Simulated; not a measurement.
# TiNi: levels at named points, part 3 of 3

The task, for TiNi: read the levels at named points of the zone under several functionals.

DFT PBEsol, scalar-relativistic, plane waves, PAW. The steps go on from the part before. Steps at another level of theory say so in their titles or inputs.

## (4) The run at PBEsol

input.yaml reads:

```yaml
crystal:
  lattice:
    - [2.8898013606, 0.0, -0.1104774786]
    - [0.0, 3.9789287979, 0.0]
    - [-0.8230379591, 0.0, 4.6494201339]
  atoms:
    - { symbol: Ti, position: [0.3867228483, 0.75, 0.7154252762] }
    - { symbol: Ti, position: [0.6132771517, 0.25, 0.2845747238] }
    - { symbol: Ni, position: [0.9370104891, 0.25, 0.8293757309] }
    - { symbol: Ni, position: [0.0629895109, 0.75, 0.1706242691] }
basis:
  ecutwfc: 420
kpoints:
  mp_grid: { grid: [14, 10, 10] }
  band_path:
    path:
      - [0.0, 0.0, 0.0]
      - [0.0, 0.5, 0.0]
      - [0.0, 0.5, 0.5]
      - [0.0, 0.0, 0.5]
      - [-0.5, 0.0, 0.5]
      - [-0.5, 0.5, 0.5]
      - [-0.5, 0.5, 0.0]
      - [-0.5, 0.0, 0.0]
      - [0.14285714, 0.0, -0.2]
      - [-0.5, 0.3, 0.1]
    npoints: 1
hamiltonian:
  xc: pbesol
scf:
  occupations: { method: gaussian, width: 0.1 }
  n_extra_bands: 5
output:
  forces: true
  stress: true
  eigenvalues: true
  write_density: true
  write_potential: true
  elf: true
  volumetric_format: npy
```

On the command line:

```
$ dft run input.yaml --threads 2 --pin off --max-ram 5120MiB --backend cpu --events-out ev --progress --plain --runs-dir out
```

Output (excerpt; [...] marks lines left out):

```text
Warning: RAYON_NUM_THREADS=2 ignored (pool sized by the plan → 2); use --threads N
scf.n_extra_bands = 5 over 30 filled bands (N_el = 60.0): the run solves 35 bands
[...]
Pseudopotentials: kind: paw
Pseudopotential: Ti, paw, valence charge 12, recommended cutoff 420 eV (normal), Ti.paw
Pseudopotential: Ni, paw, valence charge 18, recommended cutoff 420 eV (normal), Ni.paw
Functional definition: PBEsol
[...]
Crystal: 4 atoms, lattice volume = 53.099 Å³
[...]
--- Forces (eV/Å), atoms counted from 1 ---
  atom   1  Ti    -0.00014565    -0.00000000     0.00010882
  atom   2  Ti     0.00014565     0.00000000    -0.00010882
  atom   3  Ni    -0.00005712    -0.00000000    -0.00023159
  atom   4  Ni     0.00005712     0.00000000     0.00023159
[...]
--- Stress (GPa, compression-positive) ---
        0.002130      -0.000000      -0.003853
       -0.000000       0.003867       0.000000
       -0.003854       0.000000       0.007637
  P = ⅓ Tr σ = 0.0045 GPa (0.045 kbar)
--- Band table (eV; the first three rows and the last of 432) ---
[...]
```

Run time: 24 s. Hardware: 2 threads of Intel Xeon at 2.70GHz, shared host; peak memory 0.81 GiB.

Levels at named points, in eV from the top of the last band filled by count:

| point | band 28 | band 29 | band 30 | band 31 | band 32 | band 33 |
| --- | --- | --- | --- | --- | --- | --- |
| Γ | -1.87 | -0.76 | -0.03 | 0.23 | 0.29 | 1.37 |
| Z | -1.89 | -0.94 | -0.94 | 0.29 | 0.29 | 0.98 |
| D | -1.96 | -1.42 | -1.42 | 0.08 | 0.08 | 1.20 |
| B | -1.98 | -0.96 | -0.12 | -0.04 | 0.46 | 0.48 |
| A | -1.48 | -1.16 | -0.71 | -0.17 | 0.58 | 0.75 |
| E | -1.04 | -0.31 | -0.31 | 0.07 | 0.07 | 0.40 |
| C_2 | -1.16 | -0.78 | -0.78 | -0.37 | -0.37 | 0.62 |
| Y_2 | -1.50 | -1.39 | -0.82 | -0.34 | 0.37 | 0.95 |
| top* | -1.95 | -0.79 | 0.00 | 0.11 | 0.44 | 0.52 |
| bottom* | -1.18 | -1.06 | -0.94 | -0.82 | 0.41 | 0.51 |

* Points where the relaxation's level has its edges, typed into the path; another level's edges can lie beside them.

## (5) The run at r2SCAN

input.yaml, as its differences from that of step 4:

```diff
@@ -11,3 +11,3 @@
 basis:
-  ecutwfc: 420
+  ecutwfc: 500
 kpoints:
@@ -28,3 +28,3 @@
 hamiltonian:
-  xc: pbesol
+  xc: r2scan
 scf:
@@ -36,5 +36 @@
   eigenvalues: true
-  write_density: true
-  write_potential: true
-  elf: true
-  volumetric_format: npy
```

On the command line:

```
$ dft run input.yaml --threads 2 --pin off --max-ram 5120MiB --backend cpu --events-out ev --progress --plain --runs-dir out
```

Output:

```text
Warning: RAYON_NUM_THREADS=2 ignored (pool sized by the plan → 2); use --threads N
scf.n_extra_bands = 5 over 30 filled bands (N_el = 60.0): the run solves 35 bands
[... 2 set-up lines as earlier in the session ...]
Pseudopotential: Ti, paw, valence charge 12, recommended cutoff 500 eV (meta_gga), Ti.paw
Pseudopotential: Ni, paw, valence charge 18, recommended cutoff 500 eV (meta_gga), Ni.paw
Functional definition: r2SCAN
  parameter k0 = 0.174
  parameter k1 = 0.065
  parameter a1 = 4.9479
  exchange = r2scan_x(k0 = k0, k1 = k1, a1 = a1)
  correlation = r2scan_c
Crystal: 4 atoms, lattice volume = 53.099 Å³
Basis set: ecut = 500 eV, 1349 PW (Γ), exchange–correlation on 96×120×144 points (64 copies of the dense FFT grid, shifted against one another)
Bands: 35, of which v1, the nominal top of the filled ones, is band 30 counted from 1 (29 counted from 0)
[... 2 set-up lines as earlier in the session ...]
k-points: 432 of 1400
[... 3 set-up lines as earlier in the session ...]
PAW frozen core: Ti, regenerated for the run's functional (the file was generated under x = pbe(κ = 0.804, μ = 0.2195149727645171), c = pbe(β = 0.06672455060314922))
PAW frozen core: Ni, regenerated for the run's functional (the file was generated under x = pbe(κ = 0.804, μ = 0.2195149727645171), c = pbe(β = 0.06672455060314922))
PAW one-centre angular grid: Ti, 590 points (default); XC on 160 Gauss nodes
PAW one-centre angular grid: Ni, 590 points (default); XC on 160 Gauss nodes
[... 2 set-up lines as earlier in the session ...]
Functional: x = r2scan, c = r2scan; τ floored in thin density (d = 2e-4 eV/Å³)
SCF iter   1: F=—  HF=-16700.959827 eV  |F-HF|=—  |Δ(HF+E_count)|=         —  Δρ=5.77e-2  dr2=1.92e0  dr2_τ=1.37e-1  ethr=1.77e-3  ⟨swp⟩=4.0  Hψ=48003  notcnv=0
preconditioner: auto → Kerker (q_TF=auto, 2.784 Å⁻¹)  [metal: Δε(μ)=0.001 eV  Ē_g=4.210 eV  σ=0.100 eV  W_gap=0.01  n_scr=18 (ndim 8)  ℏωp=27.0 eV  f_vac=0.000  D(μ)=2.27/eV (n_scr^D=18)]
SCF iter   2: F=—  HF=-16701.317925 eV  |F-HF|=—  |Δ(HF+E_count)|=   3.58e-1  Δρ=1.16e-1  dr2=5.36e0  dr2_τ=8.66e-2  ethr=1.77e-3  ⟨swp⟩=3.0  Hψ=28487  notcnv=0  defer=145  recentre
SCF iter   3: F=—  HF=-16700.962463 eV  |F-HF|=—  |Δ(HF+E_count)|=   3.55e-1  Δρ=1.87e-2  dr2=2.32e-1  dr2_τ=7.79e-4  ethr=1.77e-3  ⟨swp⟩=3.3  Hψ=25392  notcnv=0  defer=132
SCF iter   4: F=—  HF=-16700.944912 eV  |F-HF|=—  |Δ(HF+E_count)|=   1.76e-2  Δρ=6.18e-3  dr2=1.08e-2  dr2_τ=5.02e-4  ethr=3.87e-4  ⟨swp⟩=2.0  Hψ=20609  notcnv=0  defer=113
SCF iter   5: F=—  HF=-16700.946274 eV  |F-HF|=—  |Δ(HF+E_count)|=   1.36e-3  Δρ=1.91e-3  dr2=1.29e-3  dr2_τ=7.47e-5  ethr=1.79e-5  ⟨swp⟩=2.0  Hψ=27884  notcnv=0  defer=113
SCF iter   6: F=—  HF=-16700.946654 eV  |F-HF|=—  |Δ(HF+E_count)|=   3.80e-4  Δρ=6.77e-4  dr2=2.85e-4  dr2_τ=4.51e-6  ethr=2.15e-6  ⟨swp⟩=2.0  Hψ=23676  notcnv=0  defer=113
SCF iter   7: F=—  HF=-16700.946701 eV  |F-HF|=—  |Δ(HF+E_count)|=   4.76e-5  Δρ=7.92e-4  dr2=2.81e-4  dr2_τ=2.05e-6  ethr=4.74e-7  ⟨swp⟩=1.3  Hψ=16738  notcnv=0  defer=113
SCF iter   8: F=—  HF=-16700.946687 eV  |F-HF|=—  |Δ(HF+E_count)|=   1.44e-5  Δρ=7.34e-5  dr2=2.38e-6  dr2_τ=2.43e-8  ethr=4.68e-7  ⟨swp⟩=1.5  Hψ=15417  notcnv=0  defer=113
SCF iter   9: F=—  HF=-16700.946692 eV  |F-HF|=—  |Δ(HF+E_count)|=   4.89e-6  Δρ=4.97e-5  dr2=1.09e-6  dr2_τ=9.56e-9  ethr=3.96e-9  ⟨swp⟩=2.0  Hψ=21946  notcnv=0  defer=113
SCF iter  10: F=-16700.946692 eV  HF=-16700.946692 eV  |F-HF|=3.22e-8  |Δ(HF+E_count)|=   5.17e-8  Δρ=8.84e-6  dr2=4.61e-8  dr2_τ=8.92e-10  ethr=1.67e-10  ⟨swp⟩=5.4  Hψ=62412  notcnv=0
SCF 1 converged in 10 iterations: F = -16700.946692 eV  dr2 = 4.61e-8
NSCF: frozen V_eff on 10 k-points
SCF converged after 10 iterations
Free energy (F): -16700.946692 eV
Harris-Foulkes:  -16700.946692 eV  (|F-HF|=3.22e-8)
Internal energy: -16700.935894 eV  (E = F + TS)
E sigma→0 (E₀):  -16700.941293 eV
Entropy (-TS):   -0.010798 eV (-2.700 meV/atom)
Fermi energy:    16.397806 eV
--- Per-component energies (eV) ---
  E_band       = -968.518266
  E_kinetic    = 1114.773372
  E_local      = -9409.713551  (includes V_loc(G=0)·N_el)
  E_nonlocal   = 1285.225593
  E_hartree    = 3990.786132
  E_xc         = -346.775891
  E_vxc        = -505.480668  (∫ρ·V_xc dr)
  E_paw        = -5396.102795  (= ΣΔE_a)
  E_vpaw       = -1471.484929  (= ΣTr[D̂ρ^β])
  E_aug_tail   = 0.000643  (compensation charges beyond the density's cutoff)
  E_vtau       = 36.583400  (kinetic-family band-sum trace: ∫τ·v_τ [+ j·A + Jᵃ·Aᵃ] dr)
  E_ewald      = -7938.022345
  E_core_change = -1.107051  (= ΣΔE_core)
  E_smearing   = -0.010798  (= −TS)
  E_closure    = -0.000000  (closes the sum)
  Σ components = -16700.946692   (vs F -16700.946692, Δ=0.00e0)
--- Forces (eV/Å), atoms counted from 1 ---
  atom   1  Ti     0.00795224     0.00000000     0.01760227
  atom   2  Ti    -0.00795224    -0.00000000    -0.01760227
  atom   3  Ni     0.00127316    -0.00000000    -0.03684106
  atom   4  Ni    -0.00127316     0.00000000     0.03684106
  max |Σ_I F_I| component: 1.73e-18 eV/Å
--- Stress (GPa, compression-positive) ---
        2.641989      -0.000000       0.073780
       -0.000000       2.775902       0.000000
        0.073781       0.000000       3.411871
  P = ⅓ Tr σ = 2.9433 GPa (29.433 kbar)
--- Band table (eV; the first three rows and the last of 432) ---
  k-point 0: bands = ["-90.8949", "-90.8857", "-49.8847", "-49.8273", "-49.8069", "-49.7749", "-49.7435", "-49.7349", "-43.0198", "-42.9750", "-18.2885", "-18.2610", "-18.1288", "-18.0622", "-18.0358", "-18.0135", "8.1563", "12.0025", "12.3183", "12.4889", "12.6470", "13.5874", "13.9721", "14.1200", "14.1900", "14.5880", "14.6157", "14.7164", "15.7633", "16.7200", "16.9770", "17.0562", "17.9601", "18.4524", "18.5952"]
  k-point 1: bands = ["-90.8949", "-90.8857", "-49.8847", "-49.8273", "-49.8069", "-49.7750", "-49.7435", "-49.7348", "-43.0189", "-42.9757", "-18.2859", "-18.2573", "-18.1315", "-18.0677", "-18.0363", "-18.0126", "8.2402", "12.0256", "12.2499", "12.5256", "12.6274", "13.5781", "13.9121", "14.1196", "14.1989", "14.5050", "14.6630", "14.6732", "15.7358", "16.7090", "16.9579", "17.0757", "17.7405", "18.4754", "18.6537"]
  k-point 2: bands = ["-90.8949", "-90.8857", "-49.8846", "-49.8273", "-49.8068", "-49.7754", "-49.7435", "-49.7348", "-43.0163", "-42.9776", "-18.2786", "-18.2466", "-18.1390", "-18.0831", "-18.0376", "-18.0106", "8.4861", "11.8990", "12.2163", "12.5853", "12.6315", "13.5548", "13.7547", "14.0817", "14.2210", "14.4583", "14.5457", "14.6515", "15.6871", "16.6929", "16.8764", "17.1279", "17.4493", "18.5376", "18.7501"]
  k-point 431: bands = ["-90.8889", "-90.8889", "-49.8637", "-49.8637", "-49.7805", "-49.7805", "-49.7605", "-49.7605", "-42.9518", "-42.9518", "-18.4197", "-18.4197", "-18.2138", "-18.2138", "-18.0682", "-18.0682", "11.9641", "11.9641", "12.4199", "12.4199", "13.4656", "13.4656", "13.6126", "13.6126", "14.6545", "14.6545", "15.5936", "15.5936", "16.2356", "16.2356", "16.6423", "16.6423", "17.1407", "17.1407", "18.9856"]
```

Wall time 57 s (2 threads of Intel Xeon at 2.70GHz, shared host); peak memory 1 GiB.

Levels at named points, in eV from the top of the last band filled by count:

| point | band 28 | band 29 | band 30 | band 31 | band 32 | band 33 |
| --- | --- | --- | --- | --- | --- | --- |
| Γ | -2.02 | -0.97 | -0.01 | 0.24 | 0.32 | 1.23 |
| Z | -2.10 | -1.08 | -1.08 | 0.28 | 0.28 | 0.96 |
| D | -2.18 | -1.61 | -1.61 | 0.13 | 0.13 | 1.17 |
| B | -2.19 | -1.12 | -0.18 | -0.02 | 0.52 | 0.54 |
| A | -1.68 | -1.29 | -0.82 | -0.31 | 0.52 | 0.71 |
| E | -1.14 | -0.50 | -0.50 | -0.09 | -0.09 | 0.41 |
| C_2 | -1.30 | -0.95 | -0.95 | -0.49 | -0.49 | 0.63 |
| Y_2 | -1.63 | -1.55 | -0.94 | -0.47 | 0.34 | 0.88 |
| top* | -2.15 | -0.95 | -0.05 | 0.02 | 0.48 | 0.56 |
| bottom* | -1.32 | -1.21 | -1.12 | -0.93 | 0.41 | 0.47 |

* Points where the relaxation's level has its edges, typed into the path; another level's edges can lie beside them.

## (6) The ladder

| level | k mesh | gap (eV) | least direct gap (eV) | top at | bottom at | CPU time (s) |
| --- | --- | --- | --- | --- | --- | --- |
| PBEsol | 14×10×10 | 0.00 | 0.00 | (0.14, 0.00, -0.20) | (-0.50, 0.30, 0.10) | 47 |
| r2SCAN | 14×10×10 | 0.00 | 0.02 | (0.07, 0.00, 0.00) | (-0.50, 0.30, 0.10) | 110 |

Gaps are by band count over the mesh and the named points; a gap of 0 means that the bands overlap or touch.

## (7) Results

The summary covers parts 1 to 3. Changes of volume or cell count from the first structure of part 1.

| quantity | value |
| --- | --- |
| relaxed cell | a = 2.892 Å, b = 3.979 Å, c = 4.722 Å, α = 90.00°, β = 102.23°, γ = 90.00° |
| space group (0.01 Å) | P2_1/m (No. 11) |
| volume | 13.27 Å³/atom |
| formation energy (elements from runs with the same settings, not shown) | -0.42 eV/atom |
| gap, PBEsol | 0.00 eV |
| gap, r2SCAN | 0.00 eV |

**Reading.** Relaxation lowered the volume by 3.0 %. The shape changed too: the edges of the input's cell moved by +0.3, -3.1, +1.2 %. No level opens a gap. The final runs have no spin polarisation, so no magnetic state was tried and one may lie lower.
